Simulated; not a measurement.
# Sr: a line through a two-coordinate scan

How does the energy of Sr (P6_3/mmc, No. 194; 2 atoms in the cell) vary with volume per atom, at c/a of the conventional cell = 1.730?

This is Sr in the hcp structure; at room conditions it is fcc.

Computed with an electronic-structure code (DFT PBEsol, scalar-relativistic, plane waves, PAW, unless a step's input says otherwise).

16 further runs of the same task are left out: 16 set aside as unsound or not needed.

## (1) The system as given

The structure is hexagonal, space group P6_3/mmc (No. 194). The conventional cell has a = 4.195 Å, b = 4.195 Å, c = 6.879 Å, α = 90.00°, β = 90.00°, γ = 120.00°. Around Sr (site symmetry -6m2) lie 12 Sr at 4.19 to 4.21 Å.

Structure file:

```cif
data_structure
_symmetry_space_group_name_H-M 'P6_3/mmc'
_symmetry_Int_Tables_number 194
_cell_length_a 4.1945
_cell_length_b 4.1945
_cell_length_c 6.8785
_cell_angle_alpha 90.000
_cell_angle_beta 90.000
_cell_angle_gamma 120.000
_cell_volume 104.81
loop_
_atom_site_label
_atom_site_type_symbol
_atom_site_symmetry_multiplicity
_atom_site_Wyckoff_symbol
_atom_site_fract_x
_atom_site_fract_y
_atom_site_fract_z
_atom_site_occupancy
Sr1 Sr 2 c 0.33333 0.66667 0.25000 1
```

It is the result of an earlier relaxation at this level (volume 52.40 Å³/atom; gap on the mesh: none (metal)).

## (2) Plan of the line

The energy is mapped over volume and the cell's shape.

First coordinate, volume per atom: 7 values from 46.1 to 58.7 Å³. Second coordinate, c/a of the conventional cell: 7 values from 1.514 to 1.777.

Nothing else is relaxed (symmetry fixes all fractional coordinates). Energies count from the relaxed crystal. Points are written as (first, second).

## (3) Grid point (46.1 Å³, 1.730)

The input, input.yaml:

```yaml
crystal:
  lattice:
    - [3.948573193, 0.0, 0.0]
    - [-1.9742865965, 3.4195646939, 0.0]
    - [0.0, 0.0, 6.8306367666]
  atoms:
    - { symbol: Sr, position: [0.3333333333, 0.6666666667, 0.25] }
    - { symbol: Sr, position: [0.6666666667, 0.3333333333, 0.75] }
basis:
  ecutwfc: 420
kpoints:
  mp_grid: { grid: [15, 15, 8] }
hamiltonian:
  xc: pbesol
  pseudopotentials: { kind: paw }
scf:
  occupations: { method: gaussian, width: 0.15 }
output:
  forces: true
  stress: true
  eigenvalues: true
```

On the command line:

```sh
$ dft run input.yaml --threads 1 --pin off --max-ram 2048MiB --backend cpu --events-out ev --progress --plain --runs-dir out
```

The program printed (excerpt; [...] marks lines left out):

```text
Warning: RAYON_NUM_THREADS=1 ignored (pool sized by the plan → 1); use --threads N
[...]
Pseudopotentials: kind: paw
Pseudopotential: Sr, paw, valence charge 10, recommended cutoff 420 eV (normal), Sr.paw
Functional definition: PBEsol
[...]
Crystal: 2 atoms, lattice volume = 92.230 Å³
Basis set: ecut = 420 eV, 1823 PW (Γ), exchange–correlation on 54×54×96 points (8 copies of the dense FFT grid, shifted against one another)
Bands: 14, of which v1, the nominal top of the filled ones, is band 10 counted from 1 (9 counted from 0)
Symmetry: 24 space group operations
Space group: P63/mmc (ITA 194), of the structure as read, at distance tolerance 4.5e-5 Å
k-points: 135 of 1800
[...]
SCF iter   1: F=—  HF=-6984.351156 eV  |F-HF|=—  |Δ(HF+E_count)|=         —  Δρ=2.44e-3  dr2=8.98e-3  ethr=1.77e-3  ⟨swp⟩=7.8  Hψ=13408  notcnv=0
[...]
SCF iter   6: F=-6984.350400 eV  HF=-6984.350400 eV  |F-HF|=9.50e-10  |Δ(HF+E_count)|=   1.01e-7  Δρ=2.48e-6  dr2=6.60e-9  ethr=5.00e-10  ⟨swp⟩=7.1  Hψ=10536  notcnv=0
[...]
SCF converged after 6 iterations
Free energy (F): -6984.350400 eV
[...]
E sigma→0 (E₀):  -6984.336359 eV
Entropy (-TS):   -0.028083 eV (-14.042 meV/atom)
Fermi energy:    6.261337 eV
[...]
--- Forces (eV/Å), atoms counted from 1 ---
  atom   1  Sr     0.00000000    -0.00000000     0.00000000
  atom   2  Sr     0.00000000     0.00000000     0.00000000
[...]
--- Stress (GPa, compression-positive) ---
        2.403711      -0.000000       0.000000
       -0.000000       2.403711       0.000000
        0.000000       0.000000       0.701894
  P = ⅓ Tr σ = 1.8364 GPa (18.364 kbar)
--- Band table (eV; the first three rows and the last of 135) ---
  k-point 0: bands = ["-29.9010", "-29.8763", "-12.0788", "-11.7829", "-11.7829", "-11.7601", "-11.7482", "-11.7482", "2.3735", "4.8907", "6.3916", "8.4276", "8.8404", "8.8404"]
[...]
```

Run time: 14 s. Hardware: 1 thread of Arm Neoverse N1, shared host; peak memory 0.41 GiB.

That is 40.8 meV/atom from the zero.

## (4) Point (48.2 Å³, 1.730)

Changes to input.yaml since step 3:

```diff
@@ -2,5 +2,5 @@
   lattice:
-    - [3.948573193, 0.0, 0.0]
-    - [-1.9742865965, 3.4195646939, 0.0]
-    - [0.0, 0.0, 6.8306367666]
+    - [4.0075397408, 0.0, 0.0]
+    - [-2.0037698704, 3.4706312222, 0.0]
+    - [0.0, 0.0, 6.9326429975]
   atoms:
```

On the command line:

```sh
$ dft run input.yaml --threads 1 --pin off --max-ram 2048MiB --backend cpu --events-out ev --progress --plain --runs-dir out
```

The program printed (excerpt; [...] marks lines left out):

```text
Warning: RAYON_NUM_THREADS=1 ignored (pool sized by the plan → 1); use --threads N
[...]
[... 3 set-up lines as earlier in the session ...]
[...]
Crystal: 2 atoms, lattice volume = 96.424 Å³
Basis set: ecut = 420 eV, 1919 PW (Γ), exchange–correlation on 54×54×96 points (8 copies of the dense FFT grid, shifted against one another)
Bands: 14, of which v1, the nominal top of the filled ones, is band 10 counted from 1 (9 counted from 0)
[... 1 set-up line as earlier in the session ...]
Space group: P63/mmc (ITA 194), of the structure as read, at distance tolerance 4.6e-5 Å
k-points: 135 of 1800
[...]
SCF iter   1: F=—  HF=-6984.389719 eV  |F-HF|=—  |Δ(HF+E_count)|=         —  Δρ=2.30e-3  dr2=8.62e-3  ethr=1.77e-3  ⟨swp⟩=8.1  Hψ=13484  notcnv=0
[...]
SCF iter   6: F=-6984.389014 eV  HF=-6984.389014 eV  |F-HF|=1.71e-10  |Δ(HF+E_count)|=   6.63e-8  Δρ=2.68e-6  dr2=7.14e-9  ethr=5.00e-10  ⟨swp⟩=7.1  Hψ=10485  notcnv=0
[...]
SCF converged after 6 iterations
Free energy (F): -6984.389014 eV
[...]
E sigma→0 (E₀):  -6984.374670 eV
Entropy (-TS):   -0.028688 eV (-14.344 meV/atom)
Fermi energy:    5.919097 eV
[...]
--- Forces (eV/Å), atoms counted from 1 ---
  atom   1  Sr     0.00000000    -0.00000000     0.00000000
  atom   2  Sr     0.00000000     0.00000000     0.00000000
[...]
--- Stress (GPa, compression-positive) ---
        1.650081       0.000000       0.000000
        0.000000       1.650081       0.000000
        0.000000       0.000000       0.097368
  P = ⅓ Tr σ = 1.1325 GPa (11.325 kbar)
--- Band table (eV; the first three rows and the last of 135) ---
  k-point 0: bands = ["-30.3309", "-30.3108", "-12.4777", "-12.2252", "-12.2252", "-12.2048", "-12.1951", "-12.1951", "2.0852", "4.5607", "5.9691", "8.0474", "8.4443", "8.4443"]
[...]
```

It took 14 s on 1 thread of Arm Neoverse N1, shared host; peak memory 0.42 GiB.

Energy on the map's scale: 21.5 meV/atom.

## (5) The run at (50.3 Å³, 1.730)

Changes to input.yaml since step 4:

```diff
@@ -2,5 +2,5 @@
   lattice:
-    - [4.0075397408, 0.0, 0.0]
-    - [-2.0037698704, 3.4706312222, 0.0]
-    - [0.0, 0.0, 6.9326429975]
+    - [4.0647933604, 0.0, 0.0]
+    - [-2.0323966802, 3.5202143113, 0.0]
+    - [0.0, 0.0, 7.0316860342]
   atoms:
```

On the command line:

```sh
$ dft run input.yaml --threads 1 --pin off --max-ram 2048MiB --backend cpu --events-out ev --progress --plain --runs-dir out
```

The program printed (excerpt; [...] marks lines left out):

```text
[...]
SCF converged after 6 iterations
Free energy (F): -6984.410564 eV
[...]
E sigma→0 (E₀):  -6984.396224 eV
Entropy (-TS):   -0.028680 eV (-14.340 meV/atom)
Fermi energy:    5.602428 eV
[...]
--- Forces (eV/Å), atoms counted from 1 ---
  atom   1  Sr     0.00000000    -0.00000000    -0.00000000
  atom   2  Sr     0.00000000     0.00000000     0.00000000
[...]
--- Stress (GPa, compression-positive) ---
        1.001848      -0.000000       0.000000
       -0.000000       1.001848       0.000000
        0.000000       0.000000      -0.414021
  P = ⅓ Tr σ = 0.5299 GPa (5.299 kbar)
--- Band table (eV; the first three rows and the last of 135) ---
  k-point 0: bands = ["-30.7325", "-30.7161", "-12.8527", "-12.6362", "-12.6362", "-12.6180", "-12.6100", "-12.6100", "1.8245", "4.2575", "5.5865", "7.6952", "8.0774", "8.0774"]
[...]
```

Run time: 16 s. Hardware: 1 thread of Arm Neoverse N1, shared host; peak memory 0.43 GiB.

On the map this point reads 10.7 meV/atom.

## (6) Changed: n_extra_bands 2, mixing.algorithm anderson, mixing.beta 0.7, mixing.ndim 8, ecutwfc left out

Changes to input.yaml since step 5:

```diff
@@ -8,4 +8,2 @@
     - { symbol: Sr, position: [0.6666666667, 0.3333333333, 0.75] }
-basis:
-  ecutwfc: 420
 kpoints:
@@ -17,5 +15,7 @@
   occupations: { method: gaussian, width: 0.15 }
+  n_extra_bands: 2
+  mixing: { algorithm: anderson, beta: 0.7, ndim: 8 }
 output:
   forces: true
+  eigenvalues: true
   stress: true
-  eigenvalues: true
```

On the command line:

```sh
$ dft run input.yaml --threads 1 --pin off --max-ram 2048MiB --backend cpu --events-out ev --progress --plain --runs-dir out
```

The program printed (excerpt; [...] marks lines left out):

```text
Warning: RAYON_NUM_THREADS=1 ignored (pool sized by the plan → 1); use --threads N
scf.n_extra_bands = 2 over 10 filled bands (N_el = 20.0): the run solves 12 bands
[...]
[... 3 set-up lines as earlier in the session ...]
[...]
Crystal: 2 atoms, lattice volume = 100.616 Å³
Basis set: ecut = 420 eV, 1979 PW (Γ), exchange–correlation on 60×60×96 points (8 copies of the dense FFT grid, shifted against one another)
Bands: 12, of which v1, the nominal top of the filled ones, is band 10 counted from 1 (9 counted from 0)
[... 1 set-up line as earlier in the session ...]
Space group: P63/mmc (ITA 194), of the structure as read, at distance tolerance 4.7e-5 Å
k-points: 135 of 1800
[...]
SCF iter   1: F=—  HF=-6984.411430 eV  |F-HF|=—  |Δ(HF+E_count)|=         —  Δρ=2.22e-3  dr2=8.44e-3  ethr=1.77e-3  ⟨swp⟩=7.1  Hψ=11345  notcnv=0
[...]
SCF converged after 6 iterations
Stability not checked: this state was not tested for a lower state beside it, because the mixer in use, unlike msr1, does not test its closes by its own steps (another_mixer; see scf.mixing.algorithm and scf.lower_state_search)
Free energy (F): -6984.410564 eV
[...]
E sigma→0 (E₀):  -6984.396225 eV
Entropy (-TS):   -0.028680 eV (-14.340 meV/atom)
Fermi energy:    5.602419 eV
[...]
--- Forces (eV/Å), atoms counted from 1 ---
  atom   1  Sr     0.00000000    -0.00000000    -0.00000000
  atom   2  Sr     0.00000000     0.00000000     0.00000000
[...]
--- Stress (GPa, compression-positive) ---
        1.001852      -0.000000       0.000000
       -0.000000       1.001852       0.000000
        0.000000       0.000000      -0.414021
  P = ⅓ Tr σ = 0.5299 GPa (5.299 kbar)
--- Band table (eV; the first three rows and the last of 135) ---
  k-point 0: bands = ["-30.7325", "-30.7161", "-12.8527", "-12.6362", "-12.6362", "-12.6180", "-12.6100", "-12.6100", "1.8245", "4.2575", "5.5865", "7.6952"]
[...]
```

It took 17 s on 1 thread of Arm Neoverse N1, shared host; peak memory 0.41 GiB.

```csv
run,ending,energy change,pressure (GPa),gap (eV),force (eV/Å),cycles,time
step 5,converged,0,0.5,0.00,0.00,6,16 s
variant,converged,0.0 meV/atom,0.5,0.00,0.00,6,17 s
```

Energy and cycle count are those of the reference, so the change (band count and mixing) left the result and the number of cycles as they were.

## (7) The run at (52.4 Å³, 1.730)

Changes to input.yaml since step 5:

```diff
@@ -2,5 +2,5 @@
   lattice:
-    - [4.0647933604, 0.0, 0.0]
-    - [-2.0323966802, 3.5202143113, 0.0]
-    - [0.0, 0.0, 7.0316860342]
+    - [4.1204767938, 0.0, 0.0]
+    - [-2.0602383969, 3.5684375792, 0.0]
+    - [0.0, 0.0, 7.1280128056]
   atoms:
```

On the command line:

```sh
$ dft run input.yaml --threads 1 --pin off --max-ram 2048MiB --backend cpu --events-out ev --progress --plain --runs-dir out
```

The program printed (excerpt; [...] marks lines left out):

```text
Warning: RAYON_NUM_THREADS=1 ignored (pool sized by the plan → 1); use --threads N
[...]
[... 3 set-up lines as earlier in the session ...]
[...]
Crystal: 2 atoms, lattice volume = 104.808 Å³
Basis set: ecut = 420 eV, 2027 PW (Γ), exchange–correlation on 60×60×96 points (8 copies of the dense FFT grid, shifted against one another)
Bands: 14, of which v1, the nominal top of the filled ones, is band 10 counted from 1 (9 counted from 0)
[... 2 set-up lines as earlier in the session ...]
k-points: 135 of 1800
[...]
SCF iter   1: F=—  HF=-6984.418261 eV  |F-HF|=—  |Δ(HF+E_count)|=         —  Δρ=2.09e-3  dr2=8.13e-3  ethr=1.77e-3  ⟨swp⟩=8.4  Hψ=13657  notcnv=0
[...]
SCF iter   6: F=-6984.417469 eV  HF=-6984.417469 eV  |F-HF|=1.10e-9  |Δ(HF+E_count)|=   3.12e-8  Δρ=3.42e-6  dr2=9.40e-9  ethr=5.00e-10  ⟨swp⟩=7.2  Hψ=10630  notcnv=0
[...]
SCF converged after 6 iterations
Free energy (F): -6984.417469 eV
[...]
E sigma→0 (E₀):  -6984.403322 eV
Entropy (-TS):   -0.028295 eV (-14.147 meV/atom)
Fermi energy:    5.308879 eV
[...]
--- Forces (eV/Å), atoms counted from 1 ---
  atom   1  Sr    -0.00000000    -0.00000000     0.00000000
  atom   2  Sr    -0.00000000     0.00000000     0.00000000
[...]
--- Stress (GPa, compression-positive) ---
        0.442530       0.000000       0.000000
        0.000000       0.442530       0.000000
        0.000000       0.000000      -0.852797
  P = ⅓ Tr σ = 0.0108 GPa (0.108 kbar)
--- Band table (eV; the first three rows and the last of 135) ---
  k-point 0: bands = ["-31.1086", "-31.0951", "-13.2058", "-13.0194", "-13.0194", "-13.0033", "-12.9965", "-12.9965", "1.5877", "3.9778", "5.2385", "7.3678", "7.7365", "7.7365"]
[...]
```

Wall time 15 s (1 thread of Arm Neoverse N1, shared host); peak memory 0.43 GiB.

On the map this point reads 7.2 meV/atom.

[end of part 1 of 2]
